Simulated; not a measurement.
# CH₂F₄Ge: a spread of methods and bases, part 2 of 2

Gaussian basis; the settings change from run to run. The steps go on from the part before.

## 7. B97/aug-pcseg-2

Set apart from the defaults: charge +1, multiplicity 2.

File in.yaml:

```yaml
crystal:
  periodic: [false, false, false]
  atoms:
    - {symbol: F, position_ang: [-1.251219, -1.751951, 0.323457]}
    - {symbol: Ge, position_ang: [0.279231, -0.961997, 0.133978]}
    - {symbol: C, position_ang: [-0.166258, 0.973354, -0.155734]}
    - {symbol: F, position_ang: [-0.911982, 1.164369, -1.249839]}
    - {symbol: F, position_ang: [0.965693, 1.684652, -0.313528]}
    - {symbol: F, position_ang: [-0.827687, 1.502571, 0.879655]}
    - {symbol: H, position_ang: [0.948946, -1.537555, -1.114532]}
    - {symbol: H, position_ang: [1.055274, -1.130543, 1.440844]}
basis:
  gaussian: {orbitals: aug-pcseg-2}
total_charge: 1
magnetization: {spin_polarized: true, initial_magnetization: 1}
hamiltonian: {xc: {name: B97}}
output: {forces: true}
```

Launch:

```bash
$ dft run in.yaml --threads 4 --pin off --events-out ev --progress --plain --max-ram 10444MiB
```

Standard output (excerpt; [...] marks lines left out):

```text
Functional definition: B97
  name "B97"
  cite "Becke, J. Chem. Phys. 107, 8554 (1997) doi:10.1063/1.475007"
[...]
      + integral(e_c_pw_opposite_spin*poly(b97_u_opposite, cos0, cos1, cos2))
1575 factors; their error is unknown
[...]
mean field -68443.96255593 eV, -2515.2692309464 hartree, gradient 1.5e-5 eV, S^2 0.753669; 3 other end points of the search recorded, 0 dependent functions left out
[...]
reference -68443.96259650 eV, -2515.2692324371 hartree; 38, 37 occupied and 297, 298 virtual orbitals, 1575 factors
Total energy: -68443.96259650 eV, -2515.2692324371 hartree
Atom 0 at    -1.251219    -1.751951     0.323457 Å, force     0.383291     0.646710    -0.119079 eV/Å
Atom 1 at     0.279231    -0.961997     0.133978 Å, force     0.486772    -3.887339     0.598691 eV/Å
Atom 2 at    -0.166258     0.973354    -0.155734 Å, force    -1.506027     7.142693    -1.074888 eV/Å
Atom 3 at    -0.911982     1.164369    -1.249839 Å, force     0.631861    -1.482647     0.710876 eV/Å
Atom 4 at     0.965693     1.684652    -0.313528 Å, force    -0.298980    -1.761153     0.291417 eV/Å
Atom 5 at    -0.827687     1.502571     0.879655 Å, force     0.593460    -1.637250    -0.263459 eV/Å
Atom 6 at     0.948946    -1.537555    -1.114532 Å, force    -0.160577     0.430259    -0.443705 eV/Å
Atom 7 at     1.055274    -1.130543     1.440844 Å, force    -0.129800     0.548726     0.300147 eV/Å
Dipole moment:     0.548649    -0.152488     0.001470 e Å
```

It took 46 s on 4 threads of Arm Neoverse V1, shared host; peak memory 1.8 GiB.

Largest force 7.378 eV/Å, ⟨S²⟩ 0.754.

## 8. revPBE/def2-TZVPD

Set apart from the defaults: high accuracy.

in.yaml, as its differences from that of step 7:

```diff
@@ -12,6 +12,4 @@
 basis:
-  gaussian: {orbitals: aug-pcseg-2}
-total_charge: 1
-magnetization: {spin_polarized: true, initial_magnetization: 1}
-hamiltonian: {xc: {name: B97}}
-output: {forces: true}
+  gaussian: {orbitals: def2-TZVPD}
+hamiltonian: {xc: {name: revPBE}}
+accuracy: high
```

Launched as before.

Standard output:

```text
Functional definition: revPBE
  name "revPBE"
  cite "Zhang & Yang, Phys. Rev. Lett. 80, 890 (1998) doi:10.1103/PhysRevLett.80.890"
  cite "Perdew, Burke & Ernzerhof, Phys. Rev. Lett. 77, 3865 (1996) doi:10.1103/PhysRevLett.77.3865"
  parameter kappa = 1.245
  parameter beta = 0.06672455060314922
  exchange = pbe_x(kappa = kappa, mu = beta*pi^2/3)
  correlation = pbe_c(beta = beta)
4367 factors; integrals over basis functions are off by at most 6.4e-9 eV
mean field evaluation 1: about -68448.9500 eV, gradient 5.8e1 eV
mean field evaluation 2: about -68433.2286 eV, gradient 1.2e2 eV
mean field evaluation 4: about -68453.0199 eV, gradient 5.5e0 eV
mean field evaluation 8: about -68453.0553 eV, gradient 8.4e-1 eV
mean field evaluation 16: about -68453.0565 eV, gradient 3.0e-5 eV
mean field -68453.05647071 eV, -2515.6034261504 hartree, gradient 2.5e-8 eV, S^2 0.000000; 0 other end points of the search recorded, 0 dependent functions left out
reference -68453.05647729 eV, -2515.6034263922 hartree; 38, 38 occupied and 231, 231 virtual orbitals, 4367 factors
Total energy: -68453.05647729 eV, -2515.6034263922 hartree
```

It took 15 s on 4 threads of Arm Neoverse V1, shared host; peak memory 1.9 GiB.

## 9. PBE-QIDH/def2-SVP

This run has atoms shaken by 0.15 Å, the search for lower states set to light.

File in.yaml:

```yaml
crystal:
  periodic: [false, false, false]
  atoms:
    - {symbol: F, position_ang: [-1.283936, -1.945885, 0.310746]}
    - {symbol: Ge, position_ang: [0.149518, -0.689581, 0.230786]}
    - {symbol: C, position_ang: [-0.068790, 1.142432, 0.009205]}
    - {symbol: F, position_ang: [-0.954120, 1.118466, -1.257978]}
    - {symbol: F, position_ang: [0.650021, 1.787524, -0.253503]}
    - {symbol: F, position_ang: [-0.859989, 1.628457, 1.092376]}
    - {symbol: H, position_ang: [0.937477, -1.827845, -1.137575]}
    - {symbol: H, position_ang: [0.899375, -1.120739, 1.366735]}
basis:
  gaussian: {orbitals: def2-SVP}
hamiltonian: {xc: {name: PBE-QIDH}}
scf: {lower_state_search: light}
output: {forces: true}
```

Launched as before.

Standard output (excerpt; [...] marks lines left out):

```text
Functional definition: PBE-QIDH
  name "PBE-QIDH"
  cite "Brémond, Sancho-García, Pérez-Jiménez & Adamo, J. Chem. Phys. 141, 031101 (2014) doi:10.1063/1.4890314"
  cite "Perdew, Burke & Ernzerhof, Phys. Rev. Lett. 77, 3865 (1996) doi:10.1103/PhysRevLett.77.3865"
[...]
1077 factors; integrals over basis functions are off by at most 1.1e-3 eV
[...]
mean field -68388.92771059 eV, -2513.2467376840 hartree, gradient 2.3e-6 eV, S^2 0.000000; 0 other end points of the search recorded, 0 dependent functions left out
14 core orbitals not correlated: weight in the atoms' cores, before any rotation towards them, 1.000 or more for the frozen orbitals, at most 0.000 for the correlated occupied ones
reference -68388.92771895 eV, -2513.2467379912 hartree; 24, 24 occupied and 74, 74 virtual orbitals, 1077 factors
second order -33.64484771 eV of doubles, -0.00000000 eV of singles
[...]
Total energy: -68400.14266818 eV, -2513.6588797738 hartree
Atom 0 at    -1.283936    -1.945885     0.310746 Å, force     1.956744     2.962738     0.087915 eV/Å
Atom 1 at     0.149518    -0.689581     0.230786 Å, force    -1.285723    -8.174507    -3.357740 eV/Å
Atom 2 at    -0.068790     1.142432     0.009205 Å, force   -31.399423   -22.038112     7.643942 eV/Å
Atom 3 at    -0.954120     1.118466    -1.257978 Å, force     0.259834    -0.345560     2.359566 eV/Å
Atom 4 at     0.650021     1.787524    -0.253503 Å, force    29.711831    25.854479    -9.155766 eV/Å
Atom 5 at    -0.859989     1.628457     1.092376 Å, force     0.749046    -0.732331    -1.576938 eV/Å
Atom 6 at     0.937477    -1.827845    -1.137575 Å, force    -1.075087     2.630611     1.974118 eV/Å
Atom 7 at     0.899375    -1.120739     1.366735 Å, force     1.082777    -0.157318     2.024901 eV/Å
Dipole moment:     0.859223     0.542800     0.201316 e Å
```

Run time: 4.6 s. Hardware: 4 threads of Arm Neoverse V1, shared host.

Largest force 40.436 eV/Å, dipole 4.98 D.

## 10. B2GP-PLYP/6-31G

Options: multiplicity 3.

File in.yaml:

```yaml
crystal:
  periodic: [false, false, false]
  atoms:
    - {symbol: F, position_ang: [-1.251219, -1.751951, 0.323457]}
    - {symbol: Ge, position_ang: [0.279231, -0.961997, 0.133978]}
    - {symbol: C, position_ang: [-0.166258, 0.973354, -0.155734]}
    - {symbol: F, position_ang: [-0.911982, 1.164369, -1.249839]}
    - {symbol: F, position_ang: [0.965693, 1.684652, -0.313528]}
    - {symbol: F, position_ang: [-0.827687, 1.502571, 0.879655]}
    - {symbol: H, position_ang: [0.948946, -1.537555, -1.114532]}
    - {symbol: H, position_ang: [1.055274, -1.130543, 1.440844]}
basis:
  gaussian: {orbitals: 6-31G}
magnetization: {spin_polarized: true, initial_magnetization: 2}
hamiltonian: {xc: {name: B2GP-PLYP}}
output: {forces: true}
```

Launched as before.

Standard output (excerpt; [...] marks lines left out):

```text
Functional definition: B2GP-PLYP
  name "B2GP-PLYP"
  cite "Karton, Tarnopolsky, Lamère, Schatz & Martin, J. Phys. Chem. A 112, 12868 (2008) doi:10.1021/jp801805p"
  cite "Becke, Phys. Rev. A 38, 3098 (1988) doi:10.1103/PhysRevA.38.3098"
  cite "Lee, Yang & Parr, Phys. Rev. B 37, 785 (1988) doi:10.1103/PhysRevB.37.785"
[...]
746 factors; integrals over basis functions are off by at most 4.1e-4 eV
[...]
mean field -68397.15213321 eV, -2513.5489796405 hartree, gradient 2.3e-6 eV, S^2 2.011369; 18 other end points of the search recorded, 0 dependent functions left out
14 core orbitals not correlated: weight in the atoms' cores, before any rotation towards them, 1.000 or more for the frozen orbitals, at most 0.000 for the correlated occupied ones
reference -68397.15224622 eV, -2513.5489837936 hartree; 25, 23 occupied and 39, 41 virtual orbitals, 746 factors
second order -24.28396722 eV of doubles, -0.00000000 eV of singles
[...]
Total energy: -68405.89447442 eV, -2513.8702547543 hartree
Atom 0 at    -1.251219    -1.751951     0.323457 Å, force    -5.537916    -2.664379     0.654986 eV/Å
Atom 1 at     0.279231    -0.961997     0.133978 Å, force     3.127491     2.925301    -0.598956 eV/Å
Atom 2 at    -0.166258     0.973354    -0.155734 Å, force     1.080558    -3.022277     0.436110 eV/Å
Atom 3 at    -0.911982     1.164369    -1.249839 Å, force    -1.472019     0.286817    -2.294624 eV/Å
Atom 4 at     0.965693     1.684652    -0.313528 Å, force     2.104077     1.733061    -0.357797 eV/Å
Atom 5 at    -0.827687     1.502571     0.879655 Å, force    -1.294114     1.002257     2.200326 eV/Å
Atom 6 at     0.948946    -1.537555    -1.114532 Å, force     0.978113    -0.198227    -0.445548 eV/Å
Atom 7 at     1.055274    -1.130543     1.440844 Å, force     1.013811    -0.062553     0.405504 eV/Å
Dipole moment:     0.414142    -0.446099     0.054025 e Å
```

It took 22 s on 4 threads of Arm Neoverse V1, shared host.

Largest force 6.180 eV/Å, dipole 2.94 D, ⟨S²⟩ 2.011.

## 11. The runs in one table

```
              level  charge  multiplicity              geometry  functions  energy (eV)     time
PBE0-DH/aug-pcseg-2       0             3               relaxed        335   -68432.719  2.2 min
       PBE0/pcseg-2       0             1               relaxed        221   -68443.570    3.8 s
      wB97X/cc-pVTZ       0             1               relaxed        221   -68460.392      8 s
 revPBE/aug-cc-pVTZ       0             1                shaken        335   -68453.944    2.5 s
    r2SCANh/pcseg-2       0             1  shaken, point charge        221   -68934.601     10 s
    B97/aug-pcseg-2       1             2               relaxed        335   -68443.963     46 s
  revPBE/def2-TZVPD       0             1               relaxed        269   -68453.056     15 s
  PBE-QIDH/def2-SVP       0             1                shaken        112   -68400.143    4.6 s
    B2GP-PLYP/6-31G       0             3               relaxed         78   -68405.894     22 s
```

## 12. Outcome

The summary covers parts 1 to 2.

| quantity | value |
| --- | --- |
| runs | 9 |
| quickest | revPBE/aug-cc-pVTZ, 2.5 s |
| slowest | PBE0-DH/aug-pcseg-2, 2.2 min |
| spread of total energies, same state and geometry | 16.8 eV |
| dipole, same state and geometry | 2.38 to 2.48 D |

In words: Run time spans a factor of 54, from revPBE/aug-cc-pVTZ to PBE0-DH/aug-pcseg-2. The jobs differ in tasks and options as well as level. The totals spread over 17 eV; they can't be compared across methods or bases. At the PBE0-D4/def2-TZVP geometry and in the same state, runs without warnings or point charges leave forces up to 0.35 eV/Å (wB97X/cc-pVTZ), against 40.4 eV/Å where the atoms were moved.
